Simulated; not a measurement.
# C: a line through a two-coordinate scan, part 2 of 2

One line of a two-coordinate grid on C (P6_3/mmc, No. 194; 8 atoms in the cell): amplitude of mode 18 (1231 cm⁻¹) is varied, at amplitude of mode 8 (768 cm⁻¹) = −0.012 Å.

DFT LDA, scalar-relativistic, plane waves, PAW. Earlier steps stand in the parts before.

### Step 7. The run at (−0.012 Å, −0.012 Å)

A COD entry behind a cell of this session may itself be a prediction, so a difference from it is no test against experiment.

The input, input.yaml:

```yaml
crystal:
  lattice:
    - [-2.4831064207, 0.0, 0.0]
    - [0.0, 0.0, -4.1359115893]
    - [0.0, -4.3008664813, 0.0]
  atoms:
    - { symbol: C, position: [0.5096653127, 0.9371743693, 0.1666666667] }
    - { symbol: C, position: [-0.0096653127, 0.9371743693, 0.6666666667] }
    - { symbol: C, position: [1.0, 0.4371743693, 0.3333333333] }
    - { symbol: C, position: [0.5, 0.4371743693, 0.8333333333] }
    - { symbol: C, position: [0.4903346873, 0.5628256307, 0.1666666667] }
    - { symbol: C, position: [0.0096653127, 0.5628256307, 0.6666666667] }
    - { symbol: C, position: [1.0, 0.0628256307, 0.3333333333] }
    - { symbol: C, position: [0.5, 0.0628256307, 0.8333333333] }
basis:
  ecutwfc: 520.0
kpoints:
  mp_grid: { grid: [10, 6, 6] }
hamiltonian:
  xc: lda
  pseudopotentials: { kind: paw, paw: { folder: soft_1 } }
scf:
  occupations: { method: gaussian, width: 0.05 }
output:
  forces: true
  stress: true
  eigenvalues: true
  write_density: true
  write_potential: true
  elf: true
  volumetric_format: npy
```

Run with:

```
$ dft run input.yaml --threads 2 --pin off --max-ram 4096MiB --backend cpu --events-out ev --progress --plain --runs-dir out
```

The program printed:

```text
Warning: <dir> the record states the generating functional pbe (its physics header spells it `PBE`), which answers neither for hamiltonian.xc's functional nor for the lda family's — results may be inconsistent (PPs are generated against a specific XC)
Warning: RAYON_NUM_THREADS=2 ignored (pool sized by the plan → 2); use --threads N
Engine: dft, aarch64-unknown-linux-gnu
Pseudopotentials: kind: paw
Pseudopotential: C, paw, valence charge 4, recommended cutoff 420 eV (normal), <dir>
Functional definition: SPW92
  exchange = slater_x
  correlation = pw_c
Crystal: 8 atoms, lattice volume = 44.170 Å³
Basis set: ecut = 520 eV, 1169 PW (Γ)
Bands: 24, of which v1, the nominal top of the filled ones, is band 16 counted from 1 (15 counted from 0)
Symmetry: 4 space group operations
Space group: Pnc2 (ITA 30), of the structure as read, at distance tolerance 3.5e-5 Å
k-points: 96 of 360 (time reversal used)
Non-local potential: C, projectors of the file, l = 0: 2, l = 1: 2, l = 2: 1
PAW form: soft (Blöchl's): semilocal exchange-correlation on the pseudo side does not see the compensation charge
PAW frozen core: C, regenerated for the run's functional, and the local potential with it (the file was generated under x = pbe(κ = 0.804, μ = 0.2195149727645171), c = pbe(β = 0.06672455060314922))
PAW one-centre angular grid: C, 110 points (default); XC on 64 Gauss nodes
Initial density: superposition of atomic densities (chi_scale 0.1, normalization cell)
Initial wavefunctions: pseudopotential atomic-orbital guess
Functional: x = slater, c = lda
SCF iter   1: F=—  HF=-1946.646964 eV  |F-HF|=—  |Δ(HF+E_count)|=         —  Δρ=1.46e-1  dr2=6.73e0  ethr=3.10e-3  ⟨swp⟩=5.8  Hψ=10709  notcnv=0  defer=3
preconditioner: auto → none  [insulator: Δε(μ)=4.497 eV  Ē_g=17.323 eV  σ=0.050 eV  W_gap=1.00  n_scr=10 (ndim 8)  ℏωp=31.6 eV  f_vac=0.000  D(μ)=0.00/eV (n_scr^D=0)  ε∞_Penn≈4.3]
SCF iter   2: F=—  HF=-1944.036255 eV  |F-HF|=—  |Δ(HF+E_count)|=    2.61e0  Δρ=5.51e-2  dr2=8.40e-1  ethr=3.10e-3  ⟨swp⟩=3.0  Hψ=5495  notcnv=0  defer=297
SCF iter   3: F=—  HF=-1943.726259 eV  |F-HF|=—  |Δ(HF+E_count)|=   3.10e-1  Δρ=5.81e-3  dr2=4.42e-3  ethr=2.63e-3  ⟨swp⟩=2.2  Hψ=3896  notcnv=0  defer=297
SCF iter   4: F=—  HF=-1943.726708 eV  |F-HF|=—  |Δ(HF+E_count)|=   4.48e-4  Δρ=3.47e-4  dr2=8.01e-5  ethr=1.38e-5  ⟨swp⟩=2.5  Hψ=3536  notcnv=0  defer=297
SCF iter   5: F=—  HF=-1943.726709 eV  |F-HF|=—  |Δ(HF+E_count)|=   1.29e-6  Δρ=2.98e-4  dr2=6.50e-5  ethr=2.50e-7  ⟨swp⟩=2.0  Hψ=3730  notcnv=0  defer=297
SCF iter   6: F=—  HF=-1943.726691 eV  |F-HF|=—  |Δ(HF+E_count)|=   1.83e-5  Δρ=5.23e-5  dr2=2.53e-7  ethr=2.03e-7  ⟨swp⟩=2.0  Hψ=3041  notcnv=0  defer=297
SCF iter   7: F=-1943.726691 eV  HF=-1943.726691 eV  |F-HF|=5.74e-9  |Δ(HF+E_count)|=   2.58e-7  Δρ=3.45e-6  dr2=7.24e-9  ethr=3.13e-10  ⟨swp⟩=15.6  Hψ=16582  notcnv=0
SCF 1 converged in 7 iterations: F = -1943.726691 eV  dr2 = 7.24e-9
SCF converged after 7 iterations
Free energy (F): -1943.726691 eV
Harris-Foulkes:  -1943.726691 eV  (|F-HF|=5.74e-9)
Internal energy: -1943.726691 eV  (E = F + TS)
E sigma→0 (E₀):  -1943.726691 eV
Fermi energy:    15.425826 eV
--- Per-component energies (eV) ---
  E_band       = 144.245100
  E_kinetic    = 725.604734
  E_local      = -444.037747  (includes V_loc(G=0)·N_el)
  E_nonlocal   = 192.615755
  E_hartree    = 105.250476
  E_xc         = -380.654097
  E_vxc        = -471.464829  (∫ρ·V_xc dr)
  E_paw        = -740.573951  (= ΣΔE_a)
  E_vpaw       = -68.972986  (= ΣTr[D̂ρ^β])
  E_aug_tail   = 0.000009  (compensation charges beyond the density's cutoff)
  E_ewald      = -1402.434530
  E_core_change = 0.502660  (= ΣΔE_core)
  E_smearing   = -0.000000  (= −TS)
  E_closure    = -0.000000  (closes the sum)
  Σ components = -1943.726691   (vs F -1943.726691, Δ=0.00e0)
--- Forces (eV/Å), atoms counted from 1 ---
  atom   1  C      1.11648759     0.02721780     0.01947411
  atom   2  C     -1.11648759     0.02721780     0.01947411
  atom   3  C      0.49126234    -0.02721751     0.01827128
  atom   4  C     -0.49126234    -0.02721751     0.01827128
  atom   5  C     -1.11648759     0.02721780    -0.01947411
  atom   6  C      1.11648759     0.02721780    -0.01947411
  atom   7  C     -0.49126234    -0.02721751    -0.01827128
  atom   8  C      0.49126234    -0.02721751    -0.01827128
  max |Σ_I F_I| component: 1.17e-6 eV/Å
--- Stress (GPa, compression-positive) ---
        0.340351       0.000000       0.000000
        0.000000       0.268518       0.000000
        0.000000       0.000000       0.056511
  P = ⅓ Tr σ = 0.2218 GPa (2.218 kbar)
--- Band table (eV; the first three rows and the last of 96) ---
  k-point 0: bands = ["-8.1382", "-2.7031", "-2.3557", "-1.0511", "-0.1245", "2.6110", "3.7617", "4.4101", "7.2600", "7.7218", "10.5175", "10.7412", "10.8692", "13.3890", "13.8742", "13.8860", "18.4001", "18.8211", "18.8539", "19.2004", "21.8186", "22.1987", "22.3812", "22.4749"]
  k-point 1: bands = ["-7.9624", "-3.8977", "-2.1993", "0.0430", "0.3835", "1.4460", "3.7927", "5.1657", "7.4217", "8.4759", "9.8499", "10.3758", "10.8299", "13.1330", "13.1581", "13.5556", "18.4695", "18.9619", "19.2819", "19.5110", "22.1084", "22.1611", "22.1639", "22.9857"]
  k-point 2: bands = ["-7.4368", "-5.3710", "-1.7315", "0.1132", "0.5354", "1.9811", "3.3315", "7.1917", "7.8464", "7.8933", "9.5471", "9.8816", "11.2338", "11.4495", "12.4349", "12.8148", "18.6427", "18.9887", "20.1286", "20.2772", "21.6488", "21.9683", "22.9668", "24.0346"]
  k-point 95: bands = ["-1.1953", "-1.1953", "-1.1503", "-1.1503", "0.6111", "0.6111", "0.7296", "0.7296", "8.6370", "8.6370", "8.6395", "8.6395", "8.9426", "8.9426", "9.0000", "9.0000", "19.7814", "19.7814", "19.8090", "19.8090", "20.4059", "20.4059", "20.6668", "20.6668"]
```

It took 9.8 s on 2 threads of Arm Neoverse V1, shared host; peak memory 0.4 GiB.

Density in a lattice plane of the grid's cell (edges 4.14 and 4.30 Å, at 0.000 of the third edge), which holds C.

Values in e/Å³, 12 rows by 12 columns:
```
0.29 0.23 0.14 0.11 0.14 0.23 0.28 0.25 0.17 0.14 0.17 0.25
0.78 0.49 0.24 0.16 0.24 0.50 0.76 0.74 0.51 0.42 0.52 0.73
1.56 0.85 0.33 0.18 0.31 0.85 1.51 1.53 1.30 1.08 1.29 1.53
1.70 0.98 0.35 0.18 0.33 0.99 1.63 1.60 1.84 1.57 1.79 1.61
1.84 1.00 0.40 0.22 0.38 1.01 1.79 1.76 1.36 1.10 1.36 1.76
1.68 1.23 0.67 0.46 0.65 1.24 1.63 1.24 0.65 0.46 0.66 1.23
1.84 1.76 1.36 1.10 1.36 1.76 1.79 1.01 0.38 0.22 0.40 1.00
1.70 1.61 1.80 1.58 1.84 1.60 1.63 0.99 0.33 0.18 0.35 0.98
1.56 1.53 1.29 1.08 1.30 1.54 1.51 0.86 0.31 0.18 0.33 0.85
0.78 0.73 0.52 0.42 0.51 0.74 0.76 0.50 0.24 0.16 0.24 0.49
0.29 0.25 0.17 0.14 0.17 0.25 0.28 0.23 0.14 0.11 0.14 0.23
0.16 0.14 0.10 0.08 0.10 0.14 0.16 0.14 0.10 0.08 0.10 0.14
```
Columns run along the first of these edges and rows up along the second, over one cell in 12 and 12 even steps from the bottom left corner. Atoms in the plane (fractional): C at (0.94, 0.67), C at (0.44, 0.33), C at (0.56, 0.67), C at (0.06, 0.33).

ELF in the same plane.

Ten even steps from ' ' (0.02) to '@' (0.94):
```
                                                
::::....          ....::::::::..............::::
++==--::..      ..::--==++++====----------====++
****++--..      ..--++****++++++++******++++++++
==**++==::      ::==++++==----==**%%%%%%**==----
..==++==::      ::==++==::    ::##@@@@@@**--    
..==++==::      ::==++--..    ::##@@@@@@**::    
++****++::..  ..::++****++----==##%%@@%%**==::--
@@@@%%**==::..::--**%%@@@@%%##****######****##%%
@@@@%%##++======++##%%@@@@@@%%##++======++##%%@@
@@%%##****######****##%%@@@@%%**--::..::==**%%@@
++--::==**%%@@%%##==----++****++::..  ..::++****
..    ::**@@@@@@##::    ..--++==::      ::==++==
..    --**@@@@@@##::    ::==++==::      ::==++==
==----==**%%%%%%**==----==++++==::      ::==++**
**++++++++******++++++++****++--..      ..--++**
++++====----------====++++==--::..      ..::--==
::::::..............::::::::....          ....::
                                                
                                                
```
Columns run along the first of these edges and rows up along the second, over one cell in 24 and 20 even steps from the bottom left corner. Atoms in the plane (fractional): C at (0.94, 0.67), C at (0.44, 0.33), C at (0.56, 0.67), C at (0.06, 0.33).

Both are smooth fields of the valence electrons: close to the nuclei they are not physical.

Maxima of ELF outside the ion cores: 0.94 on the C–C line, 0.7 Å from C.

Energy on the map's scale: 0.05 eV.

### Step 8. Grid point (−0.012 Å, 0.000 Å)

The input, input.yaml:

```yaml
crystal:
  lattice:
    - [-2.4831064207, 0.0, 0.0]
    - [0.0, 0.0, -4.1359115893]
    - [0.0, -4.3008664813, 0.0]
  atoms:
    - { symbol: C, position: [0.5048326563, 0.9371743693, 0.1666666667] }
    - { symbol: C, position: [-0.0048326563, 0.9371743693, 0.6666666667] }
    - { symbol: C, position: [0.9951673437, 0.4371743693, 0.3333333333] }
    - { symbol: C, position: [0.5048326563, 0.4371743693, 0.8333333333] }
    - { symbol: C, position: [0.4951673437, 0.5628256307, 0.1666666667] }
    - { symbol: C, position: [0.0048326563, 0.5628256307, 0.6666666667] }
    - { symbol: C, position: [1.0048326563, 0.0628256307, 0.3333333333] }
    - { symbol: C, position: [0.4951673437, 0.0628256307, 0.8333333333] }
basis:
  ecutwfc: 520.0
kpoints:
  mp_grid: { grid: [10, 6, 6] }
hamiltonian:
  xc: lda
  pseudopotentials: { kind: paw, paw: { folder: soft_1 } }
scf:
  occupations: { method: gaussian, width: 0.05 }
output:
  forces: true
  stress: true
  eigenvalues: true
```

Run with:

```
$ dft run input.yaml --threads 2 --pin off --max-ram 4096MiB --backend cpu --events-out ev --progress --plain --runs-dir out
```

The program printed (excerpt; [...] marks lines left out):

```text
[...]
SCF converged after 6 iterations
Free energy (F): -1943.765277 eV
[...]
E sigma→0 (E₀):  -1943.765277 eV
Fermi energy:    15.430134 eV
[...]
--- Forces (eV/Å), atoms counted from 1 ---
  atom   1  C      0.31267862     0.00166651     0.00195858
  atom   2  C     -0.31267862     0.00166651     0.00195858
  atom   3  C     -0.31267862    -0.00166651     0.00195858
  atom   4  C      0.31267862    -0.00166651     0.00195858
  atom   5  C     -0.31267862     0.00166651    -0.00195858
  atom   6  C      0.31267862     0.00166651    -0.00195858
  atom   7  C      0.31267862    -0.00166651    -0.00195858
  atom   8  C     -0.31267862    -0.00166651    -0.00195858
[...]
--- Stress (GPa, compression-positive) ---
       -0.060704       0.000000       0.000000
        0.000000       0.002825       0.000000
        0.000000       0.000000      -0.013196
  P = ⅓ Tr σ = -0.0237 GPa (-0.237 kbar)
--- Band table (eV; the first three rows and the last of 96) ---
  k-point 0: bands = ["-8.1366", "-2.6999", "-2.3504", "-1.0504", "-0.1245", "2.6218", "3.7642", "4.4109", "7.2564", "7.7268", "10.6681", "10.7308", "10.7335", "13.3691", "13.8680", "13.8858", "18.4413", "18.8611", "18.8613", "19.2327", "21.8132", "22.2078", "22.3447"]
[...]
```

Run time: 3.8 s. Hardware: 2 threads of Arm Neoverse V1, shared host; peak memory 0.36 GiB.

Energy on the map's scale: 0.015 eV.

### Step 9. The line in numbers

What follows sums up all 2 parts.

```
amplitude of mode 18 (1231 cm⁻¹), largest displacement (Å)  step  energy (eV)  slope (eV per Å)  pressure (GPa)  band gap on the k-mesh (eV)  largest force on an atom (eV/Å)
                                                    −0.060     3         0.98               −32             6.1                         2.75                             4.40
                                                    −0.048     4         0.63               −26             3.9                         2.87                             3.56
                                                    −0.036     5         0.36               −19             2.2                         2.97                             2.74
                                                    −0.024     6         0.17               −13             1.0                         3.05                             1.92
                                                    −0.012     7         0.05                −6             0.2                         3.08                             1.12
                                                     0.000     8        0.015                 0             0.0                         3.09                             0.31
                                                     0.012     –         0.05                 6             0.2                         3.08                             1.12
                                                     0.024     –         0.17                13             1.0                         3.05                             1.92
                                                     0.036     –         0.36                19             2.2                         2.97                             2.74
                                                     0.048     –         0.63                26             3.9                         2.87                             3.56
                                                     0.060     –         0.98                32             6.1                         2.75                             4.40
```

Energies count from the relaxed high-symmetry cell. Rows without a step come from runs not printed here or follow by symmetry. Slopes come from the forces (and the stress, where the cell changes), not from differences of energies.

**Reading.** The lowest point computed on the line is at 0.000 Å, 0.015 eV from the zero. Energies and slopes round the minimum, fitted together, put the minimum at 0.0000 Å, with a curvature of about 540 eV per Å². The highest point computed, at −0.060 Å, lies 0.96 eV above the lowest. This is one cut through a surface in two coordinates; the map's lowest point lies off it.

The gaps are Kohn-Sham values of a semilocal functional, not quasiparticle or optical gaps. Such gaps usually fall short of the measured ones.
